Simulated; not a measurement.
# HfB2: what changed settings do, part 2 of 2

The task: vary one input for HfB2 at random, run each variation, and where one fails, undo its changes one group at a time.

DFT PBE, scalar-relativistic, plane waves, PAW for the reference; the trials change it, as their inputs show. The steps go on from the part before.

These settings were drawn at random to show what each does; none of the numbers is a converged property of the crystal.

The input of step 2, to which the differences refer:

```yaml
crystal:
  lattice:
    - [3.1326790839, 0.0, 0.0]
    - [-1.5663395419, 2.7129796685, 0.0]
    - [0.0, 0.0, 3.47921399]
  atoms:
    - { symbol: Hf, position: [0.0, 0.0, 0.0] }
    - { symbol: B, position: [0.33333333, 0.66666667, 0.5] }
    - { symbol: B, position: [0.66666667, 0.33333333, 0.5] }
basis:
  ecutwfc: 420
kpoints:
  mp_grid: { grid: [6, 6, 4] }
hamiltonian:
  xc: pbe
scf:
  occupations: { method: gaussian, width: 0.1 }
output:
  forces: true
  stress: true
  eigenvalues: true
```

### 11 Trial 6

Input file input.yaml:

```yaml
crystal:
  lattice:
    - [3.1326790839, 0.0, 0.0]
    - [-1.5663395419, 2.7129796685, 0.0]
    - [0.0, 0.0, 3.47921399]
  atoms:
    - { symbol: Hf, position: [0.0, 0.0, 0.0] }
    - { symbol: B, position: [0.3333333333, 0.6666666667, 0.5] }
    - { symbol: B, position: [0.6666666667, 0.3333333333, 0.5] }
basis:
  ecutwfc: 420
kpoints:
  mp_grid: { grid: [4, 4, 3], shift: [0.78, 0.19, 0.18] }
hamiltonian:
  xc: pbe
scf:
  occupations: { method: gaussian, width: 0.1 }
  mixing: { beta: 0.11 }
  max_iter: 84
output:
  forces: true
  stress: true
  eigenvalues: true
```

The run is started by

```
> dft run input.yaml --threads 1 --pin off --max-ram 1331MiB --backend cpu --events-out ev --progress --plain --runs-dir out
```

Standard output:

```text
Warning: crystal.symmetry: narrowed to the stabiliser of the k-point mesh — unitary ops 24 → 2; excluded 22 operations that carry the 4×4×3 mesh (shift [0.78, 0.19, 0.18]) neither onto itself nor onto its reverse (the run samples exactly the mesh kpoints.mp_grid names, as under crystal.symmetry.detect: false, and its converged state has the mesh's symmetry, not the crystal's; ε∞, the Born charges and the force constants of a linear response (`dielectric:` by the response, `phonons.method: dfpt`) are averaged over those of the crystal's operations that the state keeps within a tolerance, where `mesh_tensors`, `unaveraged_element` or `gamma_mean_max_change_ev_ang2` stands beside them; a row that `dielectric.field_direction` solves alone is averaged likewise, with nothing beside)
Warning: RAYON_NUM_THREADS=1 ignored (pool sized by the plan → 1); use --threads N
Engine: dft, x86_64-unknown-linux-gnu
Pseudopotentials: kind: paw
Pseudopotential: Hf, paw, valence charge 26, recommended cutoff 420 eV (normal), Hf.paw
Pseudopotential: B, paw, valence charge 3, recommended cutoff 420 eV (normal), B.paw
Functional definition: PBE
  parameter kappa = 0.804
  parameter beta = 0.06672455060314922
  exchange = pbe_x(kappa = kappa, mu = beta*pi^2/3)
  correlation = pbe_c(beta = beta)
Crystal: 3 atoms, lattice volume = 29.569 Å³
Basis set: ecut = 420 eV, 563 PW (Γ), exchange–correlation on 48×48×48 points (8 copies of the dense FFT grid, shifted against one another)
Bands: 20, of which v1, the nominal top of the filled ones, is band 16 counted from 1 (15 counted from 0)
Symmetry: 2 space group operations
k-points: 48
Non-local potential: Hf, projectors of the file, l = 0: 3, l = 1: 2, l = 2: 2, l = 3: 3
Non-local potential: B, projectors of the file, l = 0: 2, l = 1: 2, l = 2: 1
PAW form: soft (Blöchl's): semilocal exchange-correlation on the pseudo side does not see the compensation charge
PAW one-centre angular grid: Hf, 590 points (default); XC on 64 Gauss nodes
PAW one-centre angular grid: B, 110 points (default); XC on 64 Gauss nodes
Initial density: superposition of atomic densities (neutral atoms: chi_scale 0, normalization atom), corrected by the library's trained network
Initial wavefunctions: pseudopotential atomic-orbital guess
Functional: x = pbe(κ = 0.804, μ = 0.2195149727645171), c = pbe(β = 0.06672455060314922)
SCF iter   1: F=—  HF=-16036.206265 eV  |F-HF|=—  |Δ(HF+E_count)|=         —  Δρ=2.62e-3  dr2=1.55e-3  ethr=1.77e-3  ⟨swp⟩=4.0  Hψ=3720  notcnv=0
preconditioner: auto → none  [insulator: Δε(μ)=0.103 eV  Ē_g=17.504 eV  σ=0.100 eV  W_gap=0.53  n_scr=8 (ndim 8)  ℏωp=37.4 eV  f_vac=0.000  D(μ)=0.51/eV (n_scr^D=0)  ε∞_Penn≈5.6]
SCF iter   2: F=—  HF=-16036.206072 eV  |F-HF|=—  |Δ(HF+E_count)|=   1.93e-4  Δρ=2.25e-3  dr2=1.10e-3  ethr=4.86e-6  ⟨swp⟩=1.9  Hψ=1620  notcnv=0
SCF iter   3: F=—  HF=-16036.205762 eV  |F-HF|=—  |Δ(HF+E_count)|=   3.10e-4  Δρ=5.42e-4  dr2=5.68e-5  ethr=3.44e-6  ⟨swp⟩=2.0  Hψ=1276  notcnv=0
SCF iter   4: F=—  HF=-16036.205773 eV  |F-HF|=—  |Δ(HF+E_count)|=   1.10e-5  Δρ=2.17e-4  dr2=4.73e-6  ethr=1.78e-7  ⟨swp⟩=2.0  Hψ=1614  notcnv=0
SCF iter   5: F=—  HF=-16036.205774 eV  |F-HF|=—  |Δ(HF+E_count)|=   7.10e-7  Δρ=6.98e-5  dr2=6.08e-7  ethr=1.48e-8  ⟨swp⟩=2.0  Hψ=1653  notcnv=0
SCF iter   6: F=-16036.205774 eV  HF=-16036.205774 eV  |F-HF|=1.68e-8  |Δ(HF+E_count)|=   3.97e-8  Δρ=1.51e-5  dr2=2.31e-8  ethr=3.13e-10  ⟨swp⟩=4.3  Hψ=3586  notcnv=0
SCF 1 converged in 6 iterations: F = -16036.205774 eV  dr2 = 2.31e-8
SCF converged after 6 iterations
Free energy (F): -16036.205774 eV
Harris-Foulkes:  -16036.205774 eV  (|F-HF|=1.68e-8)
Internal energy: -16036.203157 eV  (E = F + TS)
E sigma→0 (E₀):  -16036.204465 eV
Entropy (-TS):   -0.002617 eV (-0.872 meV/atom)
Fermi energy:    20.747713 eV
--- Per-component energies (eV) ---
  E_band       = 131.792409
  E_kinetic    = 526.577219
  E_local      = -5264.144368  (includes V_loc(G=0)·N_el)
  E_nonlocal   = -1221.809631
  E_hartree    = 2510.781062
  E_xc         = -367.213574
  E_vxc        = -346.562403  (∫ρ·V_xc dr)
  E_paw        = -7085.518684  (= ΣΔE_a)
  E_vpaw       = 1416.172306  (= ΣTr[D̂ρ^β])
  E_aug_tail   = -0.000007  (compensation charges beyond the density's cutoff)
  E_ewald      = -5134.875175
  E_smearing   = -0.002617  (= −TS)
  E_closure    = -0.000000  (closes the sum)
  Σ components = -16036.205774   (vs F -16036.205774, Δ=0.00e0)
--- Forces (eV/Å), atoms counted from 1 ---
  atom   1  Hf     0.00000000     0.00000000     0.00000000
  atom   2  B     -0.03533951     0.03158647    -0.08608439
  atom   3  B      0.03533951    -0.03158647     0.08608439
  max |Σ_I F_I| component: 0.00e0 eV/Å
--- Stress (GPa, compression-positive) ---
        3.462001      -0.127736       1.061964
       -0.127736       3.111971      -0.456691
        1.061963      -0.456690       1.474214
  P = ⅓ Tr σ = 2.6827 GPa (26.827 kbar)
--- Band table (eV; the first three rows and the last of 48) ---
  k-point 0: bands = ["-41.1546", "-10.0033", "-9.8823", "-9.6340", "7.8907", "8.8621", "8.8735", "8.8770", "8.8855", "8.8970", "8.9050", "8.9512", "15.5084", "16.9528", "17.4235", "18.5926", "22.4913", "23.6814", "24.5716", "25.1693"]
  k-point 1: bands = ["-41.1486", "-10.2261", "-9.8550", "-9.6133", "8.8178", "8.8637", "8.8827", "8.8877", "8.8964", "8.9032", "8.9533", "9.3184", "13.9684", "16.0121", "17.0621", "19.2784", "22.3679", "23.1061", "24.2618", "24.9681"]
  k-point 2: bands = ["-41.1508", "-10.1453", "-9.8644", "-9.6211", "8.6452", "8.8588", "8.8724", "8.8854", "8.8932", "8.9029", "8.9288", "8.9531", "14.7593", "15.9965", "17.2233", "19.4407", "21.6266", "23.0768", "25.1529", "25.8859"]
  k-point 47: bands = ["-41.1489", "-10.1390", "-9.8917", "-9.6302", "8.6992", "8.8587", "8.8734", "8.8853", "8.8939", "8.9055", "8.9478", "8.9565", "14.7527", "15.8911", "17.1143", "19.3454", "21.6216", "23.2613", "25.2738", "26.0797"]
```

Wall time 3.4 s (1 thread of an x86-64 CPU, shared host); peak memory 0.33 GiB.

The run converges in 6 SCF iterations on 48 irreducible k-points: energy 14.0 meV per atom below the reference, pressure 2.68 GPa, largest force 0.098 eV/Å, no gap on the mesh. It warns that the mesh lowers the symmetry.

### 12 Trial 7

Input file input.yaml:

```yaml
crystal:
  lattice:
    - [3.1326790839, 0.0, 0.0]
    - [-1.5663395419, 2.7129796685, 0.0]
    - [0.0, 0.0, 3.47921399]
  atoms:
    - { symbol: Hf, position: [0.0, 0.0, 0.0] }
    - { symbol: B, position: [0.3333333333, 0.6666666667, 0.5] }
    - { symbol: B, position: [0.6666666667, 0.3333333333, 0.5] }
basis:
  ecutwfc: 420
kpoints:
  mp_grid: { grid: [6, 6, 4] }
hamiltonian:
  xc: pbe
scf:
  occupations: { method: fixed }
  max_iter: 20
output:
  forces: false
  stress: false
  eigenvalues: true
```

The run is started by

```
> dft run input.yaml --threads 1 --pin off --max-ram 1331MiB --backend cpu --events-out ev --progress --plain --runs-dir out
```

Standard output, shortened:

```text
Warning: RAYON_NUM_THREADS=1 ignored (pool sized by the plan → 1); use --threads N
[...]
Pseudopotentials: kind: paw
Pseudopotential: Hf, paw, valence charge 26, recommended cutoff 420 eV (normal), Hf.paw
Pseudopotential: B, paw, valence charge 3, recommended cutoff 420 eV (normal), B.paw
Functional definition: PBE
[...]
Crystal: 3 atoms, lattice volume = 29.569 Å³
Basis set: ecut = 420 eV, 563 PW (Γ)
Bands: 20, of which v1, the nominal top of the filled ones, is band 16 counted from 1 (15 counted from 0)
Symmetry: 24 space group operations
Space group: P6/mmm (ITA 191), of the structure as read, at distance tolerance 3.1e-5 Å
k-points: 21 of 144
[...]
SCF iter   1: F=—  HF=-16036.141558 eV  |F-HF|=—  |Δ(HF+E_count)|=         —  Δρ=3.42e-3  dr2=3.61e-3  ethr=1.77e-3  ⟨swp⟩=3.9  Hψ=1519  notcnv=0  defer=27
[...]
SCF iter   6: F=-16036.140545 eV  HF=-16036.140545 eV  |F-HF|=1.32e-9  |Δ(HF+E_count)|=   1.33e-8  Δρ=5.21e-6  dr2=3.01e-9  ethr=3.13e-10  ⟨swp⟩=5.2  Hψ=1451  notcnv=0
WARN: a fill by count may have filled part of one level: at k-index 2 the highest filled band, 20.936947 eV, and the lowest empty band, 20.936947 eV, stand 1.339e-12 eV apart, within the solve's uncertainty, 3.162e-4 eV. If they are one level, whatever splits it, however little, can move [...]
SCF converged after 6 iterations
Free energy (F): -16036.140545 eV
[...]
E sigma→0 (E₀):  -16036.140545 eV
Fermi energy:    20.936947 eV
[...]
--- Band table (eV; the first three rows and the last of 21) ---
  k-point 0: bands = ["-41.1468", "-10.0318", "-9.5230", "-9.5230", "6.8250", "8.8769", "8.9046", "8.9100", "8.9100", "8.9133", "8.9133", "9.0168", "17.5830", "17.6995", "17.6995", "17.8402", "24.6438", "24.6438", "25.2574", "25.2574"]
[...]
```

It took 2.2 s on 1 thread of an x86-64 CPU, shared host; peak memory 0.29 GiB.

The run converges in 6 SCF iterations on 21 irreducible k-points: energy 7.30 meV per atom above the reference, no gap on the mesh. It warns that bands overlap at the filling.

### 13 The trials side by side

This closing draws on all 2 parts.

```
trial                                                                                                           keys drawn  first outcome        set back  last run, energy against the reference (per atom)  its CPU time
    1                                                                            the structure, the SCF limits, the mixing      converged            none                                           4.96 meV           2 s
    2                                                                           the Hubbard term, the SCF limits, the task        refused        the task                                                n/a         2.6 s
    3                                         the k-points, the mixing, the potentials, the density cutoff, the functional        refused  the potentials                                                n/a         3.4 s
    4  the Hubbard term, the structure, the k-points, the mixing, the occupations, the search for lower states, the solver      converged            none                                                n/a         3.3 s
    5                                                 the band count, the k-points, the mixing, the solver, the functional        refused  the band count                                                n/a         1.7 s
    6                                                                                             the k-points, the mixing      converged            none                                          -14.0 meV         3.4 s
    7                                                the SCF limits, the occupations, the outputs asked, the spin settings      converged            none                                           7.30 meV         2.1 s
```

Of the 7 drawn inputs in this table 4 converged at once. Energies (at zero smearing) are compared only where functional, U, dispersion, potentials, charge, fields and number of atoms are the reference's. These settings were drawn at random to show what each does; none of the numbers is a converged property of the crystal.
